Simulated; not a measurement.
# Ti6O (001): what the settings of a slab run do

Aim: change the settings of a slab run of Ti6O (001), some on purpose to poor values, and see what happens to convergence, surface energy and work function.

Method: DFT PBE, scalar-relativistic, plane waves, PAW.

2 further runs of the same task are left out: 1 that didn't finish, 1 set aside as unsound or not needed.

## Step 1: The structure to begin with

The structure is trigonal, space group P31m (No. 157). The conventional cell has a = 5.115 Å, b = 5.115 Å, c = 28.012 Å, α = 90.00°, β = 90.00°, γ = 120.00°. Ti (site symmetry m) is surrounded by 9 Ti at 2.84 to 2.96 Å. Around Ti (site symmetry m) lie 1 O at 2.10 Å. O (site symmetry 3m) is surrounded by 6 Ti at 2.10 Å. Only part of the 9 independent sites is listed.

Structure file:

```
Ti O
1.0
     5.11489    0.00000    0.00000
    -2.55745    4.42963    0.00000
     0.00000    0.00000   28.01157
Ti O
18 3
Cartesian
  -0.8469 1.4668 7.5000
  1.7106 2.9628 7.5000
  1.6937 0.0000 7.5000
  0.8469 1.4668 9.7771
  -1.7106 2.9628 9.7771
  3.4211 0.0000 9.7771
  -0.8469 1.4668 12.2492
  1.7106 2.9628 12.2492
  1.6937 0.0000 12.2492
  0.8469 1.4668 14.5263
  -1.7106 2.9628 14.5263
  3.4211 0.0000 14.5263
  -0.8469 1.4668 16.9984
  1.7106 2.9628 16.9984
  1.6937 0.0000 16.9984
  0.8469 1.4668 19.2755
  -1.7106 2.9628 19.2755
  3.4211 0.0000 19.2755
  0.0000 0.0000 11.0132
  0.0000 0.0000 15.7624
  0.0000 0.0000 20.5116
```

It is a (001) slab, 13.0 Å thick as cut, with 15 Å of vacuum; its outer planes are O (top) and Ti (bottom), with the atoms at the bulk's places. The base run, made before with the input below, converged in 10 cycles: energy -46700.0677 eV, largest force 2.944 eV/Å, work function 4.52 eV (top face), 4.42 eV (bottom face), dipole along +c -0.012 e·Å per cell.

Input file input.yaml:

```yaml
crystal:
  lattice:
    - [5.114891963, 0.0, 0.0]
    - [-2.5574459815, 4.4296263776, 0.0]
    - [0.0, 0.0, 28.0115709134]
  atoms:
    - { symbol: Ti, position: [0.0, 0.3311395183, 0.2677464974] }
    - { symbol: Ti, position: [0.6688604817, 0.6688604817, 0.2677464974] }
    - { symbol: Ti, position: [0.3311395183, 0.0, 0.2677464974] }
    - { symbol: Ti, position: [0.3311395183, 0.3311395183, 0.3490379479] }
    - { symbol: Ti, position: [0.0, 0.6688604817, 0.3490379479] }
    - { symbol: Ti, position: [0.6688604817, 0.0, 0.3490379479] }
    - { symbol: O, position: [0.0, 0.0, 0.3931644786] }
    - { symbol: Ti, position: [0.0, 0.3311395183, 0.4372910094] }
    - { symbol: Ti, position: [0.6688604817, 0.6688604817, 0.4372910094] }
    - { symbol: Ti, position: [0.3311395183, 0.0, 0.4372910094] }
    - { symbol: Ti, position: [0.3311395183, 0.3311395183, 0.5185824599] }
    - { symbol: Ti, position: [0.0, 0.6688604817, 0.5185824599] }
    - { symbol: Ti, position: [0.6688604817, 0.0, 0.5185824599] }
    - { symbol: O, position: [0.0, 0.0, 0.5627089906] }
    - { symbol: Ti, position: [0.0, 0.3311395183, 0.6068355214] }
    - { symbol: Ti, position: [0.6688604817, 0.6688604817, 0.6068355214] }
    - { symbol: Ti, position: [0.3311395183, 0.0, 0.6068355214] }
    - { symbol: Ti, position: [0.3311395183, 0.3311395183, 0.6881269718] }
    - { symbol: Ti, position: [0.0, 0.6688604817, 0.6881269718] }
    - { symbol: Ti, position: [0.6688604817, 0.0, 0.6881269718] }
    - { symbol: O, position: [0.0, 0.0, 0.7322535026] }
basis:
  ecutwfc: 420
kpoints:
  mp_grid: { grid: [9, 9, 1] }
hamiltonian:
  xc: pbe
scf:
  occupations: { method: gaussian, width: 0.1 }
output:
  forces: true
  stress: true
  eigenvalues: true
efield:
  axis: 3
  dipole_correction: true
  ramp_width: 0.04
```

## Step 2: Changed: no dipole correction, vacuum of 8 Å

Input file input.yaml:

```yaml
crystal:
  lattice:
    - [5.114891963, 0.0, 0.0]
    - [-2.5574459815, 4.4296263776, 0.0]
    - [0.0, 0.0, 21.0115709134]
  atoms:
    - { symbol: Ti, position: [0.0, 0.3311395183, 0.1903712967] }
    - { symbol: Ti, position: [0.6688604817, 0.6688604817, 0.1903712967] }
    - { symbol: Ti, position: [0.3311395183, 0.0, 0.1903712967] }
    - { symbol: Ti, position: [0.3311395183, 0.3311395183, 0.2987449751] }
    - { symbol: Ti, position: [0.0, 0.6688604817, 0.2987449751] }
    - { symbol: Ti, position: [0.6688604817, 0.0, 0.2987449751] }
    - { symbol: O, position: [0.0, 0.0, 0.3575722494] }
    - { symbol: Ti, position: [0.0, 0.3311395183, 0.4163995237] }
    - { symbol: Ti, position: [0.6688604817, 0.6688604817, 0.4163995237] }
    - { symbol: Ti, position: [0.3311395183, 0.0, 0.4163995237] }
    - { symbol: Ti, position: [0.3311395183, 0.3311395183, 0.5247732021] }
    - { symbol: Ti, position: [0.0, 0.6688604817, 0.5247732021] }
    - { symbol: Ti, position: [0.6688604817, 0.0, 0.5247732021] }
    - { symbol: O, position: [0.0, 0.0, 0.5836004763] }
    - { symbol: Ti, position: [0.0, 0.3311395183, 0.6424277506] }
    - { symbol: Ti, position: [0.6688604817, 0.6688604817, 0.6424277506] }
    - { symbol: Ti, position: [0.3311395183, 0.0, 0.6424277506] }
    - { symbol: Ti, position: [0.3311395183, 0.3311395183, 0.750801429] }
    - { symbol: Ti, position: [0.0, 0.6688604817, 0.750801429] }
    - { symbol: Ti, position: [0.6688604817, 0.0, 0.750801429] }
    - { symbol: O, position: [0.0, 0.0, 0.8096287033] }
basis:
  ecutwfc: 420
kpoints:
  mp_grid: { grid: [9, 9, 1] }
hamiltonian:
  xc: pbe
scf:
  occupations: { method: gaussian, width: 0.1 }
output:
  forces: true
  stress: true
  eigenvalues: true
```

The run is started by

```console
> dft run input.yaml --threads 4 --pin off --max-ram 10240MiB --backend cpu --events-out ev --progress --plain --runs-dir out
```

Log, shortened:

```text
Warning: RAYON_NUM_THREADS=4 ignored (pool sized by the plan → 4); use --threads N
[...]
Pseudopotentials: kind: paw
Pseudopotential: Ti, paw, valence charge 12, recommended cutoff 420 eV (normal), Ti.paw
Pseudopotential: O, paw, valence charge 6, recommended cutoff 420 eV (normal), O.paw
Functional definition: PBE
[...]
Crystal: 21 atoms, lattice volume = 476.060 Å³
Basis set: ecut = 420 eV, 9365 PW (Γ), exchange–correlation on 72×72×288 points (8 copies of the dense FFT grid, shifted against one another)
Bands: 141, of which v1, the nominal top of the filled ones, is band 117 counted from 1 (116 counted from 0)
Symmetry: 6 space group operations
Space group: P31m (ITA 157), of the structure as read, at distance tolerance 7.8e-5 Å
k-points: 12 of 81 (time reversal used)
[...]
SCF iter   1: F=—  HF=-46700.292622 eV  |F-HF|=—  |Δ(HF+E_count)|=         —  Δρ=1.41e-2  dr2=1.77e1  ethr=1.77e-3  ⟨swp⟩=9.1  Hψ=7679  notcnv=0
[...]
SCF iter  10: F=-46700.128442 eV  HF=-46700.128442 eV  |F-HF|=1.84e-8  |Δ(HF+E_count)|=   1.23e-7  Δρ=2.93e-6  dr2=4.06e-8  ethr=4.27e-11  ⟨swp⟩=13.6  Hψ=7200  notcnv=0
[...]
SCF converged after 10 iterations
Free energy (F): -46700.128442 eV
[...]
E sigma→0 (E₀):  -46700.068151 eV
Entropy (-TS):   -0.120583 eV (-5.742 meV/atom)
Fermi energy:    7.989247 eV
[...]
--- Forces (eV/Å), atoms counted from 1 ---
  atom   1  Ti    -0.10175724     0.17624871     0.45872979
  atom   2  Ti    -0.10175724    -0.17624871     0.45872979
  atom   3  Ti     0.20351448    -0.00000000     0.45872979
  atom   4  Ti    -0.07858750    -0.13611754    -0.47964242
  atom   5  Ti    -0.07858750     0.13611754    -0.47964242
  atom   6  Ti     0.15717499     0.00000000    -0.47964242
  atom   7  O     -0.00000000     0.00000000     0.00784589
  atom   8  Ti    -0.00669362     0.01159368    -0.00663623
[...]
--- Stress (GPa, compression-positive) ---
       -1.947308       0.000000      -0.000000
       -0.000000      -1.947308      -0.000000
       -0.000000      -0.000000      -2.865711
  P = ⅓ Tr σ = -2.2534 GPa (-22.534 kbar)
--- Band table (eV; the first three rows and the last of 12) ---
[...]
```

Wall time 16 s (4 threads of Intel Xeon Platinum 8488C (Sapphire Rapids), shared host); peak memory 1.8 GiB.

## Step 3: Changed: the slab 1 repeat of the bulk cell thicker

The cell repeats along c, and a dipole correction in the vacuum removes the field between the copies.

Input file input.yaml:

```yaml
crystal:
  lattice:
    - [5.114891963, 0.0, 0.0]
    - [-2.5574459815, 4.4296263776, 0.0]
    - [0.0, 0.0, 32.7607790329]
  atoms:
    - { symbol: Ti, position: [0.0, 0.3311395183, 0.2289322849] }
    - { symbol: Ti, position: [0.6688604817, 0.6688604817, 0.2289322849] }
    - { symbol: Ti, position: [0.3311395183, 0.0, 0.2289322849] }
    - { symbol: Ti, position: [0.3311395183, 0.3311395183, 0.2984392166] }
    - { symbol: Ti, position: [0.0, 0.6688604817, 0.2984392166] }
    - { symbol: Ti, position: [0.6688604817, 0.0, 0.2984392166] }
    - { symbol: O, position: [0.0, 0.0, 0.3361688885] }
    - { symbol: Ti, position: [0.0, 0.3311395183, 0.3738985604] }
    - { symbol: Ti, position: [0.6688604817, 0.6688604817, 0.3738985604] }
    - { symbol: Ti, position: [0.3311395183, 0.0, 0.3738985604] }
    - { symbol: Ti, position: [0.3311395183, 0.3311395183, 0.4434054921] }
    - { symbol: Ti, position: [0.0, 0.6688604817, 0.4434054921] }
    - { symbol: Ti, position: [0.6688604817, 0.0, 0.4434054921] }
    - { symbol: O, position: [0.0, 0.0, 0.481135164] }
    - { symbol: Ti, position: [0.0, 0.3311395183, 0.518864836] }
    - { symbol: Ti, position: [0.6688604817, 0.6688604817, 0.518864836] }
    - { symbol: Ti, position: [0.3311395183, 0.0, 0.518864836] }
    - { symbol: Ti, position: [0.3311395183, 0.3311395183, 0.5883717676] }
    - { symbol: Ti, position: [0.0, 0.6688604817, 0.5883717676] }
    - { symbol: Ti, position: [0.6688604817, 0.0, 0.5883717676] }
    - { symbol: O, position: [0.0, 0.0, 0.6261014396] }
    - { symbol: Ti, position: [0.0, 0.3311395183, 0.6638311115] }
    - { symbol: Ti, position: [0.6688604817, 0.6688604817, 0.6638311115] }
    - { symbol: Ti, position: [0.3311395183, 0.0, 0.6638311115] }
    - { symbol: Ti, position: [0.3311395183, 0.3311395183, 0.7333380431] }
    - { symbol: Ti, position: [0.0, 0.6688604817, 0.7333380431] }
    - { symbol: Ti, position: [0.6688604817, 0.0, 0.7333380431] }
    - { symbol: O, position: [0.0, 0.0, 0.7710677151] }
basis:
  ecutwfc: 420
kpoints:
  mp_grid: { grid: [9, 9, 1] }
hamiltonian:
  xc: pbe
scf:
  occupations: { method: gaussian, width: 0.1 }
output:
  forces: true
  stress: true
  eigenvalues: true
  write_density: true
  write_potential: true
  elf: true
  volumetric_format: npy
efield:
  axis: 3
  dipole_correction: true
  ramp_width: 0.04
```

The run is started by

```console
> dft run input.yaml --threads 4 --pin off --max-ram 10240MiB --backend cpu --events-out ev --progress --plain --runs-dir out
```

Log, shortened:

```text
[...]
WARN: The input density's exchange-correlation potential varies sharply where the density is thin. Do not read a vacuum level from v_tot or v_xc, or from such a field of the output density. On a cell that repeats whose density bears no net charge and no dipole along the vacuum's axis use [...]
SCF converged after 11 iterations
Free energy (F): -62268.766491 eV
[...]
E sigma→0 (E₀):  -62268.693520 eV
Entropy (-TS):   -0.145942 eV (-5.212 meV/atom)
Fermi energy:    6.141214 eV
Dipole field:    D = -0.002980 V/Å  (p = -0.012222 e·Å, saw-weighted, corrected)
Work function:   Φ+ = 4.5208 eV   Φ− = 4.4232 eV
Levels:          The Fermi level and band energies are counted from a zero that moves with the ramp; work functions are not
[...]
--- Forces (eV/Å), atoms counted from 1 ---
  atom   1  Ti    -0.09536595     0.16517867     0.45269505
  atom   2  Ti    -0.09536595    -0.16517867     0.45269505
  atom   3  Ti     0.19073190     0.00000000     0.45269505
  atom   4  Ti    -0.07574493    -0.13119406    -0.48144520
  atom   5  Ti    -0.07574493     0.13119406    -0.48144520
  atom   6  Ti     0.15148986     0.00000000    -0.48144520
  atom   7  O     -0.00000000     0.00000000    -0.00146471
  atom   8  Ti    -0.00738127     0.01278474     0.01721447
[...]
--- Stress (GPa, compression-positive) ---
       -1.256791       0.000000      -0.000000
        0.000000      -1.256791      -0.000000
       -0.000000      -0.000000      -1.833516
  P = ⅓ Tr σ = -1.4490 GPa (-14.490 kbar)
--- Band table (eV; the first three rows and the last of 12) ---
[...]
```

Run time: 56 s. Hardware: 4 threads of Intel Xeon Platinum 8488C (Sapphire Rapids), shared host; peak memory 3.3 GiB.

Read from this run: work function 4.52 eV (top face), 4.42 eV (bottom face); dipole along +c -0.012 e·Å per cell.

## Step 4: Try: k mesh 9×9×3

Input file input.yaml:

```yaml
crystal:
  lattice:
    - [5.114891963, 0.0, 0.0]
    - [-2.5574459815, 4.4296263776, 0.0]
    - [0.0, 0.0, 28.0115709134]
  atoms:
    - { symbol: Ti, position: [0.0, 0.3311395183, 0.2677464974] }
    - { symbol: Ti, position: [0.6688604817, 0.6688604817, 0.2677464974] }
    - { symbol: Ti, position: [0.3311395183, 0.0, 0.2677464974] }
    - { symbol: Ti, position: [0.3311395183, 0.3311395183, 0.3490379479] }
    - { symbol: Ti, position: [0.0, 0.6688604817, 0.3490379479] }
    - { symbol: Ti, position: [0.6688604817, 0.0, 0.3490379479] }
    - { symbol: O, position: [0.0, 0.0, 0.3931644786] }
    - { symbol: Ti, position: [0.0, 0.3311395183, 0.4372910094] }
    - { symbol: Ti, position: [0.6688604817, 0.6688604817, 0.4372910094] }
    - { symbol: Ti, position: [0.3311395183, 0.0, 0.4372910094] }
    - { symbol: Ti, position: [0.3311395183, 0.3311395183, 0.5185824599] }
    - { symbol: Ti, position: [0.0, 0.6688604817, 0.5185824599] }
    - { symbol: Ti, position: [0.6688604817, 0.0, 0.5185824599] }
    - { symbol: O, position: [0.0, 0.0, 0.5627089906] }
    - { symbol: Ti, position: [0.0, 0.3311395183, 0.6068355214] }
    - { symbol: Ti, position: [0.6688604817, 0.6688604817, 0.6068355214] }
    - { symbol: Ti, position: [0.3311395183, 0.0, 0.6068355214] }
    - { symbol: Ti, position: [0.3311395183, 0.3311395183, 0.6881269718] }
    - { symbol: Ti, position: [0.0, 0.6688604817, 0.6881269718] }
    - { symbol: Ti, position: [0.6688604817, 0.0, 0.6881269718] }
    - { symbol: O, position: [0.0, 0.0, 0.7322535026] }
basis:
  ecutwfc: 420
kpoints:
  mp_grid: { grid: [9, 9, 3] }
hamiltonian:
  xc: pbe
scf:
  occupations: { method: gaussian, width: 0.1 }
output:
  forces: true
  stress: true
  eigenvalues: true
efield:
  axis: 3
  dipole_correction: true
  ramp_width: 0.04
```

The run is started by

```console
> dft run input.yaml --threads 4 --pin off --max-ram 10240MiB --backend cpu --events-out ev --progress --plain --runs-dir out
```

Log, shortened:

```text
[...]
SCF converged after 10 iterations
Free energy (F): -46700.128037 eV
[...]
E sigma→0 (E₀):  -46700.067781 eV
Entropy (-TS):   -0.120512 eV (-5.739 meV/atom)
Fermi energy:    4.871930 eV
Dipole field:    D = -0.003468 V/Å  (p = -0.012165 e·Å, saw-weighted, corrected)
Work function:   Φ+ = 4.5214 eV   Φ− = 4.4242 eV
Levels:          The Fermi level and band energies are counted from a zero that moves with the ramp; work functions are not
[...]
--- Forces (eV/Å), atoms counted from 1 ---
  atom   1  Ti    -0.10172000     0.17618421     0.45898363
  atom   2  Ti    -0.10172000    -0.17618421     0.45898363
  atom   3  Ti     0.20344000    -0.00000000     0.45898363
  atom   4  Ti    -0.07869619    -0.13630580    -0.47995075
  atom   5  Ti    -0.07869619     0.13630580    -0.47995075
  atom   6  Ti     0.15739238     0.00000000    -0.47995075
  atom   7  O     -0.00000000     0.00000000     0.00778618
  atom   8  Ti    -0.00678359     0.01174952    -0.00640728
[...]
--- Stress (GPa, compression-positive) ---
       -1.462173       0.000000      -0.000000
       -0.000000      -1.462173      -0.000000
       -0.000000      -0.000000      -2.150134
  P = ⅓ Tr σ = -1.6915 GPa (-16.915 kbar)
--- Band table (eV; the first three rows and the last of 31) ---
[...]
```

It took 55 s on 4 threads of Intel Xeon Platinum 8488C (Sapphire Rapids), shared host; peak memory 3.2 GiB.

Read from this run: work function 4.52 eV (top face), 4.42 eV (bottom face); dipole along +c -0.012 e·Å per cell.

## Step 5: Setting: vacuum of 5 Å

Input file input.yaml:

```yaml
crystal:
  lattice:
    - [5.114891963, 0.0, 0.0]
    - [-2.5574459815, 4.4296263776, 0.0]
    - [0.0, 0.0, 18.0115709134]
  atoms:
    - { symbol: Ti, position: [0.0, 0.3311395183, 0.1387996645] }
    - { symbol: Ti, position: [0.6688604817, 0.6688604817, 0.1387996645] }
    - { symbol: Ti, position: [0.3311395183, 0.0, 0.1387996645] }
    - { symbol: Ti, position: [0.3311395183, 0.3311395183, 0.2652240192] }
    - { symbol: Ti, position: [0.0, 0.6688604817, 0.2652240192] }
    - { symbol: Ti, position: [0.6688604817, 0.0, 0.2652240192] }
    - { symbol: O, position: [0.0, 0.0, 0.3338495406] }
    - { symbol: Ti, position: [0.0, 0.3311395183, 0.402475062] }
    - { symbol: Ti, position: [0.6688604817, 0.6688604817, 0.402475062] }
    - { symbol: Ti, position: [0.3311395183, 0.0, 0.402475062] }
    - { symbol: Ti, position: [0.3311395183, 0.3311395183, 0.5288994166] }
    - { symbol: Ti, position: [0.0, 0.6688604817, 0.5288994166] }
    - { symbol: Ti, position: [0.6688604817, 0.0, 0.5288994166] }
    - { symbol: O, position: [0.0, 0.0, 0.597524938] }
    - { symbol: Ti, position: [0.0, 0.3311395183, 0.6661504594] }
    - { symbol: Ti, position: [0.6688604817, 0.6688604817, 0.6661504594] }
    - { symbol: Ti, position: [0.3311395183, 0.0, 0.6661504594] }
    - { symbol: Ti, position: [0.3311395183, 0.3311395183, 0.7925748141] }
    - { symbol: Ti, position: [0.0, 0.6688604817, 0.7925748141] }
    - { symbol: Ti, position: [0.6688604817, 0.0, 0.7925748141] }
    - { symbol: O, position: [0.0, 0.0, 0.8612003355] }
basis:
  ecutwfc: 420
kpoints:
  mp_grid: { grid: [9, 9, 1] }
hamiltonian:
  xc: pbe
scf:
  occupations: { method: gaussian, width: 0.1 }
output:
  forces: true
  stress: true
  eigenvalues: true
efield:
  axis: 3
  dipole_correction: true
  ramp_width: 0.04
```

The run is started by

```console
> dft run input.yaml --threads 4 --pin off --max-ram 10240MiB --backend cpu --events-out ev --progress --plain --runs-dir out
```

Log, shortened:

```text
Warning: RAYON_NUM_THREADS=4 ignored (pool sized by the plan → 4); use --threads N
[...]
Pseudopotentials: kind: paw
Pseudopotential: Ti, paw, valence charge 12, recommended cutoff 420 eV (normal), Ti.paw
Pseudopotential: O, paw, valence charge 6, recommended cutoff 420 eV (normal), O.paw
Functional definition: PBE
[...]
Crystal: 21 atoms, lattice volume = 408.089 Å³
Basis set: ecut = 420 eV, 8023 PW (Γ), exchange–correlation on 72×72×250 points (8 copies of the dense FFT grid, shifted against one another)
Bands: 141, of which v1, the nominal top of the filled ones, is band 117 counted from 1 (116 counted from 0)
Symmetry: 6 space group operations
Space group: P31m (ITA 157), of the structure as read, at distance tolerance 7.4e-5 Å
k-points: 12 of 81 (time reversal used)
[...]
SCF iter   1: F=—  HF=-46784.369528 eV  |F-HF|=—  |Δ(HF+E_count)|=         —  Δρ=3.17e-1  dr2=8.72e3  ethr=1.77e-3  p=-1.388 e·Å  D=-6.16e-1 V/Å  ΔV_dip=11.09 eV  dr2_dipole=1.77e4  V_vac-E_F(+/−)=10.25/-1.35 eV  ⟨swp⟩=10.9  Hψ=9326  notcnv=0
[...]
WARN: efield: at this solve's end the planar-averaged density reaches 7.38e-2 e/Å³ inside the ramp window [0.9245, 0.0755] (bound 1e-5 e/Å³); the window's nearer edge stands 1.14 Å from this solve's nearest atom along the axis. Its work functions, free energy, forces, stress, dipole, [...]
Dipole field:    D = -0.096968 V/Å  (p = -0.218687 e·Å, saw-weighted, corrected)
Work function:   Φ+ = 4.9877 eV (in doubt: plateau slope 1.6e0 eV/Å)   Φ− = 2.6184 eV (in doubt: plateau slope 6.8e0 eV/Å)
Levels:          The Fermi level and band energies are counted from a zero that moves with the ramp; work functions are not
Vacuum region:   at the solve's end the planar-averaged density reaches 7.38e-2 e/Å³ inside the ramp window [0.9245, 0.0755] (bound 1e-5 e/Å³)
[...]
--- Forces (eV/Å), atoms counted from 1 ---
  atom   1  Ti    -0.10422591     0.18052458     0.52404382
  atom   2  Ti    -0.10422591    -0.18052458     0.52404382
  atom   3  Ti     0.20845183     0.00000000     0.52404382
  atom   4  Ti    -0.07717395    -0.13366920    -0.47319151
  atom   5  Ti    -0.07717395     0.13366920    -0.47319151
  atom   6  Ti     0.15434789     0.00000000    -0.47319151
  atom   7  O      0.00000000     0.00000000     0.01280101
  atom   8  Ti    -0.00595036     0.01030632    -0.00552824
[...]
--- Stress (GPa, compression-positive) ---
       -2.318937      -0.000000      -0.000000
        0.000000      -2.318937      -0.000000
       -0.000000      -0.000000      -3.257143
  P = ⅓ Tr σ = -2.6317 GPa (-26.317 kbar)
--- Band table (eV; the first three rows and the last of 12) ---
[...]
```

Wall time 73 s (4 threads of Intel Xeon Platinum 8488C (Sapphire Rapids), shared host); peak memory 1.6 GiB.

From the log: work function 4.99 eV (top face), 2.62 eV (bottom face); dipole along +c -0.219 e·Å per cell. The log marks the vacuum level as in doubt, so these levels are not sound.

(Continued in part 2 of 2.)
